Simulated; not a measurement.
**CuI: one candidate structure**

Aim: relax CuI from this start, structure listed in a database for this formula (P-3m1, No. 164), and see where it ends.

Method: DFT PBE, scalar-relativistic, plane waves, PAW.

### Step 1. Starting point

It takes space group P-3m1 (No. 164, trigonal). The conventional cell has a = 4.129 Å, b = 4.129 Å, c = 7.478 Å, α = 90.00°, β = 90.00°, γ = 120.00°. Cu (site symmetry 3m) is surrounded by 4 I at 2.58 to 2.68 Å and 3 Cu at 2.74 Å. I (site symmetry 3m) is surrounded by 4 Cu at 2.58 to 2.68 Å.

As a file:

```
Cu I
1.0
     4.12862    0.00000    0.00000
    -2.06431    3.57549    0.00000
     0.00000    0.00000    7.47811
Cu I
2 2
Direct
  0.66667 0.33333 0.58995
  0.33333 0.66667 0.41005
  0.33333 0.66667 0.75475
  0.66667 0.33333 0.24525
```

### Step 2. A first look at the start

The input, input.yaml:

```yaml
crystal:
  lattice:
    - [4.128617935, 0.0, 0.0]
    - [-2.0643089675, 3.5754880142, 0.0]
    - [0.0, 0.0, 7.4781060413]
  atoms:
    - { symbol: Cu, position: [0.66666667, 0.33333333, 0.58995244], spin: 1.0 }
    - { symbol: Cu, position: [0.33333333, 0.66666667, 0.41004756], spin: 1.0 }
    - { symbol: I, position: [0.33333333, 0.66666667, 0.75474825] }
    - { symbol: I, position: [0.66666667, 0.33333333, 0.24525175] }
basis:
  ecutwfc: 420
kpoints:
  mp_grid: { grid: [6, 6, 4] }
hamiltonian:
  xc: pbe
scf:
  occupations: { method: gaussian, width: 0.1 }
  lower_state_search: "off"
output:
  forces: true
  stress: true
  eigenvalues: true
  populations: true
magnetization:
  spin_polarized: true
```

The run is started by

```bash
$ dft run input.yaml --threads 1 --pin off --max-ram 2560MiB --backend cpu --events-out ev --progress --plain --runs-dir out
```

The log of the run (excerpt; [...] marks lines left out):

```text
[...]
SCF converged after 17 iterations
Magnetization: 0.0000 μB (36.0000 up, 36.0000 down)
Absolute magnetization: 0.0000 μB (∫|ρ↑−ρ↓|, with the PAW one-centre terms)
Spin contamination: 0.0000 ħ² per cell (⟨S²⟩ above its minimum at these occupations)
Per-site moments (μB) at R_I (Å): [(-8.623190947676758e-8, 1.0633046788358278), (-8.623190957617702e-8, 1.0633046788358276), (-2.7223720557399053e-7, 1.0633046788358276), (-2.722372054214612e-7, 1.0633046788358278)]
Free energy (F): -28276.743291 eV
[...]
E sigma→0 (E₀):  -28276.743291 eV
Fermi energy:    8.783481 eV
[...]
--- Forces (eV/Å), atoms counted from 1 ---
  atom   1  Cu     0.00000000    -0.00000000     0.06620082
  atom   2  Cu     0.00000000     0.00000000    -0.06620082
  atom   3  I      0.00000000    -0.00000000     0.14114184
  atom   4  I     -0.00000000     0.00000000    -0.14114184
[...]
--- Stress (GPa, compression-positive) ---
        1.145755       0.000000       0.000000
        0.000000       1.145755      -0.000000
        0.000000      -0.000000       1.457243
  P = ⅓ Tr σ = 1.2496 GPa (12.496 kbar)
--- Band table (eV; the first three rows and the last of 48) ---
[...]
--- Löwdin populations: 4 sites ---
  site symbol       q [e]    m [muB]
     0     Cu     18.5471     0.0000
     1     Cu     18.5471     0.0000
     2      I     17.2592    -0.0000
     3      I     17.2592    -0.0000
  spilling = 0.005380 (of n_electrons = 72.000000)
```

Wall time 30 s (1 thread of Arm Neoverse V1, shared host); peak memory 0.47 GiB.

Site by site:

| atom | Löwdin electrons |
| --- | --- |
| Cu1 | 18.55 |
| Cu2 | 18.55 |
| I3 | 17.26 |
| I4 | 17.26 |

The Löwdin counts miss 0.39 of the 72 electrons, which the atomic orbitals do not span, so they are no charges.

Read-out: pressure 1.2 GPa, largest force 0.14 eV/Å, gap on this mesh 1.67 eV. 

### Step 3. The relaxation

The input, input.yaml:

```yaml
crystal:
  lattice:
    - [4.128617935, 0.0, 0.0]
    - [-2.0643089675, 3.5754880142, 0.0]
    - [0.0, 0.0, 7.4781060413]
  atoms:
    - { symbol: Cu, position: [0.66666667, 0.33333333, 0.58995244] }
    - { symbol: Cu, position: [0.33333333, 0.66666667, 0.41004756] }
    - { symbol: I, position: [0.33333333, 0.66666667, 0.75474825] }
    - { symbol: I, position: [0.66666667, 0.33333333, 0.24525175] }
basis:
  ecutwfc: 420
kpoints:
  mp_grid: { grid: [12, 12, 4] }
hamiltonian:
  xc: pbe
scf:
  occupations: { method: gaussian, width: 0.02 }
output:
  forces: true
  stress: true
  eigenvalues: true
relax:
  adjacent_minimum: "off"
  f_tol: 0.01
  max_steps: 80
  cell: { stress_tol: 0.05 }
```

The run is started by

```bash
$ dft run input.yaml --threads 1 --pin off --max-ram 2560MiB --backend cpu --events-out ev --progress --plain --runs-dir out
```

The log of the run:

```text
Warning: RAYON_NUM_THREADS=1 ignored (pool sized by the plan → 1); use --threads N
Engine: dft, aarch64-unknown-linux-gnu
Pseudopotentials: kind: paw
Pseudopotential: Cu, paw, valence charge 19, recommended cutoff 420 eV (normal), Cu.paw
Pseudopotential: I, paw, valence charge 17, recommended cutoff 420 eV (normal), I.paw
Functional definition: PBE
  parameter kappa = 0.804
  parameter beta = 0.06672455060314922
  exchange = pbe_x(kappa = kappa, mu = beta*pi^2/3)
  correlation = pbe_c(beta = beta)
Crystal: 4 atoms, lattice volume = 110.390 Å³
Basis set: ecut = 420 eV, 2125 PW (Γ), exchange–correlation on 60×60×100 points (8 copies of the dense FFT grid, shifted against one another)
Bands: 44, of which v1, the nominal top of the filled ones, is band 36 counted from 1 (35 counted from 0)
Symmetry: 12 space group operations
Space group: P-3m1 (ITA 164), of the structure as read, at distance tolerance 4.8e-5 Å
k-points: 69 of 576
Non-local potential: Cu, projectors of the file, l = 0: 3, l = 1: 2, l = 2: 3, l = 3: 1
Non-local potential: I, projectors of the file, l = 0: 2, l = 1: 2, l = 2: 2, l = 3: 2
PAW form: soft (Blöchl's): semilocal exchange-correlation on the pseudo side does not see the compensation charge
PAW one-centre angular grid: Cu, 590 points (default); XC on 64 Gauss nodes
PAW one-centre angular grid: I, 590 points (default); XC on 64 Gauss nodes
Initial density: superposition of atomic densities (neutral atoms: chi_scale 0, normalization atom), corrected by the library's trained network
Initial wavefunctions: pseudopotential atomic-orbital guess
Functional: x = pbe(κ = 0.804, μ = 0.2195149727645171), c = pbe(β = 0.06672455060314922)
SCF iter   1: F=—  HF=-28276.744636 eV  |F-HF|=—  |Δ(HF+E_count)|=         —  Δρ=1.12e-3  dr2=1.21e-3  ethr=1.77e-3  ⟨swp⟩=8.5  Hψ=13735  notcnv=0
preconditioner: auto → Resta (q_TF=auto, 2.541 Å⁻¹)  ε∞=6.4  [insulator: Δε(μ)=1.663 eV  Ē_g=9.127 eV  σ=0.020 eV  W_gap=1.00  n_scr=36 (ndim 8)  ℏωp=21.2 eV  f_vac=0.205  D(μ)=0.00/eV (n_scr^D=0)  ε∞_Penn≈6.4]
SCF iter   2: F=—  HF=-28276.745288 eV  |F-HF|=—  |Δ(HF+E_count)|=   6.51e-4  Δρ=6.78e-4  dr2=7.83e-4  ethr=1.69e-6  ⟨swp⟩=2.3  Hψ=6006  notcnv=0  defer=162
SCF iter   3: F=—  HF=-28276.745461 eV  |F-HF|=—  |Δ(HF+E_count)|=   1.74e-4  Δρ=3.76e-4  dr2=1.72e-4  ethr=1.09e-6  ⟨swp⟩=2.0  Hψ=3941  notcnv=0  defer=162
SCF iter   4: F=—  HF=-28276.745580 eV  |F-HF|=—  |Δ(HF+E_count)|=   1.19e-4  Δρ=5.42e-4  dr2=1.75e-4  ethr=2.39e-7  ⟨swp⟩=2.0  Hψ=4206  notcnv=0  defer=162
SCF iter   5: F=—  HF=-28276.745545 eV  |F-HF|=—  |Δ(HF+E_count)|=   3.45e-5  Δρ=9.82e-5  dr2=1.10e-5  ethr=2.39e-7  ⟨swp⟩=2.0  Hψ=3805  notcnv=0  defer=162
SCF iter   6: F=—  HF=-28276.745581 eV  |F-HF|=—  |Δ(HF+E_count)|=   3.54e-5  Δρ=9.08e-5  dr2=5.80e-6  ethr=1.53e-8  ⟨swp⟩=2.0  Hψ=4035  notcnv=0  defer=162
SCF iter   7: F=—  HF=-28276.745581 eV  |F-HF|=—  |Δ(HF+E_count)|=   5.92e-7  Δρ=1.07e-5  dr2=1.83e-7  ethr=8.05e-9  ⟨swp⟩=2.0  Hψ=3978  notcnv=0  defer=162
SCF iter   8: F=-28276.745582 eV  HF=-28276.745582 eV  |F-HF|=4.52e-9  |Δ(HF+E_count)|=   2.16e-7  Δρ=4.67e-6  dr2=2.52e-8  ethr=1.39e-10  ⟨swp⟩=10.5  Hψ=14105  notcnv=0
SCF 1 converged in 8 iterations: F = -28276.745582 eV  dr2 = 2.52e-8
relax step   1: F+E_penalty+E_count = -28276.74558169 eV  Δ(F+E_penalty+E_count) = +0.000e0 eV  max|allowed force component| = 1.401e-1 eV/Å  Δτ_max = 0.0000 Å  P = +1.235 GPa  Ω = 110.390 Å³  (8 SCF iters, dr2 threshold 1.00e-7 eV, accepted)
Crystal: 4 atoms, lattice volume = 114.546 Å³
Basis set: ecut = 420 eV, 2227 PW (Γ), exchange–correlation on 60×60×100 points (8 copies of the dense FFT grid, shifted against one another)
Initial density: handed on by an earlier stage of this run
Initial wavefunctions: those handed on with the density
iter 1 solved again at ethr=4.04e-5 eV; its pass at ethr=3.10e-3 eV (dr2=2.91e-2 eV) is discarded
SCF iter   1: F=—  HF=-28276.766098 eV  |F-HF|=—  |Δ(HF+E_count)|=         —  Δρ=2.35e-3  dr2=3.01e-2  ethr=4.04e-5  ⟨swp⟩=2.9  Hψ=16948  notcnv=0
preconditioner: auto → Resta (q_TF=auto, 2.525 Å⁻¹)  ε∞=6.4  [insulator: Δε(μ)=1.649 eV  Ē_g=8.969 eV  σ=0.020 eV  W_gap=1.00  n_scr=36 (ndim 8)  ℏωp=20.8 eV  f_vac=0.222  D(μ)=0.00/eV (n_scr^D=0)  ε∞_Penn≈6.4]
SCF iter   2: F=—  HF=-28276.760449 eV  |F-HF|=—  |Δ(HF+E_count)|=   5.65e-3  Δρ=1.18e-3  dr2=7.18e-3  ethr=4.04e-5  ⟨swp⟩=3.0  Hψ=4079  notcnv=0
SCF iter   3: F=—  HF=-28276.759308 eV  |F-HF|=—  |Δ(HF+E_count)|=   1.14e-3  Δρ=6.01e-4  dr2=3.40e-4  ethr=9.97e-6  ⟨swp⟩=2.9  Hψ=4757  notcnv=0
SCF iter   4: F=—  HF=-28276.759471 eV  |F-HF|=—  |Δ(HF+E_count)|=   1.62e-4  Δρ=9.66e-4  dr2=6.79e-4  ethr=4.72e-7  ⟨swp⟩=2.0  Hψ=5872  notcnv=0
SCF iter   5: F=—  HF=-28276.759321 eV  |F-HF|=—  |Δ(HF+E_count)|=   1.49e-4  Δρ=1.23e-4  dr2=6.42e-5  ethr=4.72e-7  ⟨swp⟩=2.0  Hψ=5388  notcnv=0
SCF iter   6: F=—  HF=-28276.759326 eV  |F-HF|=—  |Δ(HF+E_count)|=   4.71e-6  Δρ=7.42e-5  dr2=5.31e-6  ethr=8.92e-8  ⟨swp⟩=2.0  Hψ=4095  notcnv=0
SCF iter   7: F=-28276.759330 eV  HF=-28276.759330 eV  |F-HF|=6.13e-7  |Δ(HF+E_count)|=   3.69e-6  Δρ=1.59e-5  dr2=2.67e-7  ethr=5.56e-10  ⟨swp⟩=5.4  Hψ=14891  notcnv=0
SCF 2 converged in 7 iterations: F = -28276.759330 eV  dr2 = 2.67e-7
relax step   2: F+E_penalty+E_count = -28276.75933042 eV  Δ(F+E_penalty+E_count) = -1.375e-2 eV  max|allowed force component| = 4.012e-2 eV/Å  Δτ_max = 0.0203 Å  P = +0.107 GPa  Ω = 114.546 Å³  energy of the carried Pulay correction = -1.146e-3 eV  (7 SCF iters, dr2 threshold 4.00e-7 eV, accepted)
Crystal: 4 atoms, lattice volume = 116.814 Å³
Basis set: ecut = 420 eV, 2263 PW (Γ), exchange–correlation on 60×60×100 points (8 copies of the dense FFT grid, shifted against one another)
iter 1 solved again at ethr=3.18e-5 eV; its pass at ethr=3.10e-3 eV (dr2=2.29e-2 eV) is discarded
SCF iter   1: F=—  HF=-28276.767311 eV  |F-HF|=—  |Δ(HF+E_count)|=         —  Δρ=2.40e-3  dr2=2.38e-2  ethr=3.18e-5  ⟨swp⟩=2.5  Hψ=16398  notcnv=0
preconditioner: auto → Resta (q_TF=auto, 2.517 Å⁻¹)  ε∞=6.3  [insulator: Δε(μ)=1.656 eV  Ē_g=8.931 eV  σ=0.020 eV  W_gap=1.00  n_scr=36 (ndim 8)  ℏωp=20.6 eV  f_vac=0.233  D(μ)=0.00/eV (n_scr^D=0)  ε∞_Penn≈6.3]
SCF iter   2: F=—  HF=-28276.763021 eV  |F-HF|=—  |Δ(HF+E_count)|=   4.29e-3  Δρ=1.39e-3  dr2=4.45e-3  ethr=3.18e-5  ⟨swp⟩=3.3  Hψ=4628  notcnv=0
SCF iter   3: F=—  HF=-28276.762851 eV  |F-HF|=—  |Δ(HF+E_count)|=   1.71e-4  Δρ=1.87e-3  dr2=2.72e-3  ethr=6.18e-6  ⟨swp⟩=2.6  Hψ=5789  notcnv=0
SCF iter   4: F=—  HF=-28276.762161 eV  |F-HF|=—  |Δ(HF+E_count)|=   6.89e-4  Δρ=4.22e-4  dr2=1.97e-4  ethr=3.78e-6  ⟨swp⟩=2.0  Hψ=4492  notcnv=0
SCF iter   5: F=—  HF=-28276.762180 eV  |F-HF|=—  |Δ(HF+E_count)|=   1.87e-5  Δρ=1.27e-4  dr2=4.71e-5  ethr=2.74e-7  ⟨swp⟩=2.0  Hψ=4968  notcnv=0
SCF iter   6: F=—  HF=-28276.762186 eV  |F-HF|=—  |Δ(HF+E_count)|=   5.86e-6  Δρ=4.93e-5  dr2=4.61e-6  ethr=6.54e-8  ⟨swp⟩=2.0  Hψ=4140  notcnv=0
SCF iter   7: F=—  HF=-28276.762189 eV  |F-HF|=—  |Δ(HF+E_count)|=   2.83e-6  Δρ=1.43e-5  dr2=3.07e-7  ethr=6.41e-9  ⟨swp⟩=2.0  Hψ=4968  notcnv=0
SCF iter   8: F=-28276.762189 eV  HF=-28276.762189 eV  |F-HF|=9.06e-8  |Δ(HF+E_count)|=   5.96e-7  Δρ=5.39e-6  dr2=3.38e-8  ethr=2.85e-10  ⟨swp⟩=7.3  Hψ=13139  notcnv=0
SCF 3 converged in 8 iterations: F = -28276.762189 eV  dr2 = 3.38e-8
relax step   3: F+E_penalty+E_count = -28276.76218940 eV  Δ(F+E_penalty+E_count) = -2.859e-3 eV  max|allowed force component| = 3.237e-2 eV/Å  Δτ_max = 0.0345 Å  P = +0.025 GPa  Ω = 116.814 Å³  energy of the carried Pulay correction = -1.753e-3 eV  (8 SCF iters, dr2 threshold 2.05e-7 eV, accepted)
[... 13 lines left out ...]
relax step   4: F+E_penalty+E_count = -28276.76403252 eV  Δ(F+E_penalty+E_count) = -1.843e-3 eV  max|allowed force component| = 8.098e-3 eV/Å  Δτ_max = 0.0387 Å  P = -0.008 GPa  Ω = 119.213 Å³  energy of the carried Pulay correction = -2.383e-3 eV  (8 SCF iters, dr2 threshold 2.15e-7 eV, accepted)
[... 13 lines left out ...]
relax step   5: F+E_penalty+E_count = -28276.76436499 eV  Δ(F+E_penalty+E_count) = -3.325e-4 eV  max|allowed force component| = 2.651e-3 eV/Å  Δτ_max = 0.0190 Å  P = -0.001 GPa  Ω = 120.350 Å³  energy of the carried Pulay correction = -2.676e-3 eV  (8 SCF iters, dr2 threshold 5.10e-8 eV, accepted)
[... 15 lines left out ...]
relax step   6: F+E_penalty+E_count = -28276.76429074 eV  Δ(F+E_penalty+E_count) = +7.425e-5 eV  max|allowed force component| = 3.300e-3 eV/Å  Δτ_max = 0.0081 Å  P = +0.005 GPa  Ω = 120.843 Å³  energy of the carried Pulay correction = -2.803e-3 eV  (10 SCF iters, accepted)
Basis set: ecut = 420 eV, 2337 PW (Γ), exchange–correlation on 60×60×108 points (8 copies of the dense FFT grid, shifted against one another)
Initial wavefunctions: pseudopotential atomic-orbital guess (no wavefunctions were taken with the density)
iter 1 solved again at ethr=9.69e-7 eV; its pass at ethr=3.10e-3 eV (dr2=6.97e-4 eV) is discarded
SCF iter   1: F=—  HF=-28276.725819 eV  |F-HF|=—  |Δ(HF+E_count)|=         —  Δρ=1.34e-3  dr2=9.99e-5  ethr=9.69e-7  ⟨swp⟩=3.3  Hψ=21248  notcnv=0
preconditioner: auto → Resta (q_TF=auto, 2.503 Å⁻¹)  ε∞=6.2  [insulator: Δε(μ)=1.656 eV  Ē_g=8.900 eV  σ=0.020 eV  W_gap=1.00  n_scr=36 (ndim 8)  ℏωp=20.3 eV  f_vac=0.254  D(μ)=0.00/eV (n_scr^D=0)  ε∞_Penn≈6.2]
SCF iter   2: F=—  HF=-28276.751908 eV  |F-HF|=—  |Δ(HF+E_count)|=   2.61e-2  Δρ=6.83e-4  dr2=1.75e-5  ethr=1.39e-7  ⟨swp⟩=3.6  Hψ=6353  notcnv=0
SCF iter   3: F=—  HF=-28276.763517 eV  |F-HF|=—  |Δ(HF+E_count)|=   1.16e-2  Δρ=2.81e-4  dr2=9.22e-6  ethr=2.43e-8  ⟨swp⟩=3.0  Hψ=6192  notcnv=0
SCF iter   4: F=—  HF=-28276.766094 eV  |F-HF|=—  |Δ(HF+E_count)|=   2.58e-3  Δρ=1.33e-4  dr2=4.36e-6  ethr=1.28e-8  ⟨swp⟩=2.1  Hψ=4697  notcnv=0
SCF iter   5: F=—  HF=-28276.766608 eV  |F-HF|=—  |Δ(HF+E_count)|=   5.14e-4  Δρ=5.47e-5  dr2=1.08e-6  ethr=6.05e-9  ⟨swp⟩=2.0  Hψ=4189  notcnv=0
SCF iter   6: F=—  HF=-28276.766708 eV  |F-HF|=—  |Δ(HF+E_count)|=   9.99e-5  Δρ=1.13e-5  dr2=2.46e-7  ethr=1.51e-9  ⟨swp⟩=2.0  Hψ=4175  notcnv=0
SCF iter   7: F=—  HF=-28276.766712 eV  |F-HF|=—  |Δ(HF+E_count)|=   4.30e-6  Δρ=3.47e-6  dr2=9.70e-8  ethr=3.42e-10  ⟨swp⟩=2.0  Hψ=4128  notcnv=0
SCF iter   8: F=—  HF=-28276.766712 eV  |F-HF|=—  |Δ(HF+E_count)|=   8.09e-8  Δρ=2.14e-6  dr2=3.23e-8  ethr=1.35e-10  ⟨swp⟩=2.0  Hψ=4037  notcnv=0
SCF iter   9: F=—  HF=-28276.766712 eV  |F-HF|=—  |Δ(HF+E_count)|=   6.98e-9  Δρ=9.20e-7  dr2=8.06e-9  ethr=4.48e-11  ⟨swp⟩=2.0  Hψ=4045  notcnv=0
SCF iter  10: F=—  HF=-28276.766712 eV  |F-HF|=—  |Δ(HF+E_count)|=   1.50e-9  Δρ=3.50e-7  dr2=1.69e-10  ethr=1.12e-11  ⟨swp⟩=2.0  Hψ=4276  notcnv=0
SCF iter  11: F=-28276.766712 eV  HF=-28276.766712 eV  |F-HF|=3.64e-11  |Δ(HF+E_count)|=  7.97e-10  Δρ=8.33e-8  dr2=9.20e-12  ethr=1.00e-12  ⟨swp⟩=6.0  Hψ=11631  notcnv=0
SCF 7 converged in 11 iterations: F = -28276.766712 eV  dr2 = 9.20e-12
relax step   7: F+E_penalty+E_count = -28276.76671244 eV  Δ(F+E_penalty+E_count) = -2.422e-3 eV  max|allowed force component| = 3.522e-3 eV/Å  Δτ_max = 0.0000 Å  P = +0.002 GPa  Ω = 120.843 Å³  stress off target by 1.28e-2 GPa  SCF on the basis re-selected at this cell (its energy is not comparable with the rows above)  (11 SCF iters)
basis re-selected at this cell: Δ(F+E_penalty+E_count) = -2.422e-3 eV, ΔP = -0.003 GPa vs the last step (what re-selecting the basis moved, of the pressure what is left beyond the Pulay correction that the steps carried, after the strain that the cell walked since its last selection, with what the two solves' SCF thresholds leave and, on support functions, any second-order correction that the steps lacked; it is no measure of the basis error at this ecutwfc). The dense FFT grid was sized anew with the basis: this SCF ran on 30×30×54 points, the steps before it on 30×30×50, so part of this shift can come from that change (see relax.cell in the input reference). This SCF's stress stands 1.28e-2 GPa from its target on what of the cell is left free (relax.cell.stress_tol is 5.00e-2 GPa) and its largest allowed force component is 3.52e-3 eV/Å (relax.f_tol is 1.00e-2 eV/Å): within both
SCF converged after 11 iterations
Free energy (F): -28276.766712 eV
Harris-Foulkes:  -28276.766712 eV  (|F-HF|=3.64e-11)
Internal energy: -28276.766712 eV  (E = F + TS)
E sigma→0 (E₀):  -28276.766712 eV
Fermi energy:    7.637954 eV
--- Per-component energies (eV) ---
  E_band       = -1810.602694
  E_kinetic    = 978.201915
  E_local      = -19220.769077  (includes V_loc(G=0)·N_el)
  E_nonlocal   = 624.928823
  E_hartree    = 9035.127561
  E_xc         = -430.845590
  E_vxc        = -482.500194  (∫ρ·V_xc dr)
  E_paw        = -12982.150446  (= ΣΔE_a)
  E_vpaw       = -1780.719957  (= ΣTr[D̂ρ^β])
  E_aug_tail   = 0.000552  (compensation charges beyond the density's cutoff)
  E_ewald      = -6281.260449
  E_smearing   = -0.000000  (= −TS)
  E_closure    = 0.000000  (closes the sum)
  Σ components = -28276.766712   (vs F -28276.766712, Δ=0.00e0)
--- Forces (eV/Å), atoms counted from 1 ---
  atom   1  Cu     0.00000000     0.00000000    -0.00352240
  atom   2  Cu     0.00000000    -0.00000000     0.00352240
  atom   3  I     -0.00000000     0.00000000    -0.00011977
  atom   4  I      0.00000000    -0.00000000     0.00011977
  max |Σ_I F_I| component: 6.94e-18 eV/Å
--- Stress (GPa, compression-positive) ---
       -0.003721       0.000000       0.000000
        0.000000      -0.003721      -0.000000
        0.000000      -0.000000       0.012802
  P = ⅓ Tr σ = 0.0018 GPa (0.018 kbar)
--- Band table (eV; the first three rows and the last of 69) ---
  k-point 0: bands = ["-104.5308", "-104.5289", "-61.9865", "-61.9808", "-61.9235", "-61.9235", "-61.9135", "-61.9135", "-38.5165", "-38.5164", "-38.4996", "-38.4996", "-38.4996", "-38.4996", "-38.4570", "-38.4570", "-38.4570", "-38.4570", "-6.7556", "-6.3656", "1.4704", "3.0550", "3.5796", "3.5796", "3.8526", "3.8526", "4.8549", "4.8549", "5.2649", "5.4950", "5.4950", "6.4196", "6.4997", "6.4997", "6.7960", "6.7960", "8.4797", "9.6606", "11.4053", "12.4534", "12.4534", "13.0814", "13.0814", "14.0295"]
  k-point 1: bands = ["-104.5308", "-104.5288", "-61.9865", "-61.9808", "-61.9235", "-61.9235", "-61.9135", "-61.9135", "-38.5165", "-38.5164", "-38.4996", "-38.4996", "-38.4996", "-38.4996", "-38.4570", "-38.4570", "-38.4570", "-38.4570", "-6.7354", "-6.3902", "1.6010", "2.8953", "3.5744", "3.5744", "3.8579", "3.8579", "4.8575", "4.8575", "5.2680", "5.4947", "5.4947", "6.2198", "6.5094", "6.5094", "6.7818", "6.7818", "8.9494", "9.6615", "11.4182", "12.4104", "12.4104", "13.1021", "13.1021", "13.3002"]
  k-point 2: bands = ["-104.5309", "-104.5289", "-61.9865", "-61.9808", "-61.9235", "-61.9235", "-61.9135", "-61.9135", "-38.5165", "-38.5164", "-38.4996", "-38.4996", "-38.4996", "-38.4996", "-38.4570", "-38.4570", "-38.4570", "-38.4570", "-6.7120", "-6.4182", "1.7748", "2.6907", "3.5694", "3.5694", "3.8630", "3.8630", "4.8602", "4.8602", "5.2714", "5.4944", "5.4944", "6.0714", "6.5202", "6.5202", "6.7664", "6.7664", "9.4665", "9.5977", "11.6041", "12.3733", "12.3733", "12.4918", "13.1145", "13.1145"]
  k-point 68: bands = ["-104.5299", "-104.5299", "-61.9841", "-61.9841", "-61.9248", "-61.9182", "-61.9182", "-61.9124", "-38.5161", "-38.5161", "-38.4998", "-38.4998", "-38.4998", "-38.4997", "-38.4566", "-38.4566", "-38.4566", "-38.4565", "-6.0579", "-6.0579", "1.9581", "1.9581", "2.7690", "2.7978", "3.4568", "3.4568", "4.7499", "4.8050", "5.0363", "5.0363", "5.3938", "5.3938", "5.4654", "5.8364", "5.8364", "6.2656", "10.1909", "10.1909", "10.7032", "12.8412", "13.4699", "13.4699", "14.9131", "15.2382"]
--- Relaxed structure (6 steps of the walk, 6 accepted, 1 SCFs on fresh bases) ---
  F+E_penalty+E_count = -28276.76671244 eV   max|allowed force component| = 3.522e-3 eV/Å   (the final SCF, on the basis selected at the relaxed cell)
  cell:  # Å, volume = 120.8429 Å³
    - [4.1772231973051, -1.1050367152962099e-32, 2.4792077613720808e-17]
    - [-2.08861159865255, 3.6175814061438727, -1.2396038806860404e-17]
    - [4.490553214155018e-17, -6.004611131363713e-33, 7.996777645057496]
  atoms:
    - { symbol: Cu, position: [0.6666666666666666, 0.3333333333333333, 0.5872573187411129] }
    - { symbol: Cu, position: [0.3333333333333333, 0.6666666666666666, 0.4127426812588871] }
    - { symbol: I, position: [0.3333333333333333, 0.6666666666666666, 0.7386130583132686] }
    - { symbol: I, position: [0.6666666666666666, 0.3333333333333333, 0.26138694168673127] }
```

Run time: 2.7 min. Hardware: 1 thread of Arm Neoverse V1, shared host; peak memory 0.55 GiB.

Relaxation path:

| step | E - E(step 1) (eV/cell) | largest force component (eV/Å) | pressure (GPa) | volume (Å³) |
| --- | --- | --- | --- | --- |
| 1 | 0.0000 | 0.1401 | 1.23 | 110.39 |
| 2 | -0.0137 | 0.0401 | 0.11 | 114.55 |
| 3 | -0.0166 | 0.0324 | 0.02 | 116.81 |
| 4 | -0.0185 | 0.0081 | -0.01 | 119.21 |
| 5 | -0.0188 | 0.0027 | 0.00 | 120.35 |
| 6 | -0.0187 | 0.0033 | 0.00 | 120.84 |
| 7 | -0.0211 | 0.0035 | 0.00 | 120.84 |

Step 1 is the start. Step 7 repeats the geometry before it on a plane-wave basis chosen anew for that cell, so its energy need not be comparable with the rows above.

|  | before | after | change |
| --- | --- | --- | --- |
| a (Å) | 4.129 | 4.177 | +1.2 % |
| b (Å) | 4.129 | 4.177 | +1.2 % |
| c (Å) | 7.478 | 7.997 | +6.9 % |
| volume (Å³/atom) | 27.60 | 30.21 | +9.5 % |
| shortest distance (Å) | 2.578 | 2.606 | +1.1 % |
| space group (0.01 Å) | P-3m1 | P-3m1 | same |

The end holds layers, chains or molecules that no bond joins, and this functional has no dispersion term, so the space between them comes out too large.

Forces and stress were held to the start's 12 operations: a distortion of lower symmetry was not tested.

[end of part 1 of 2]
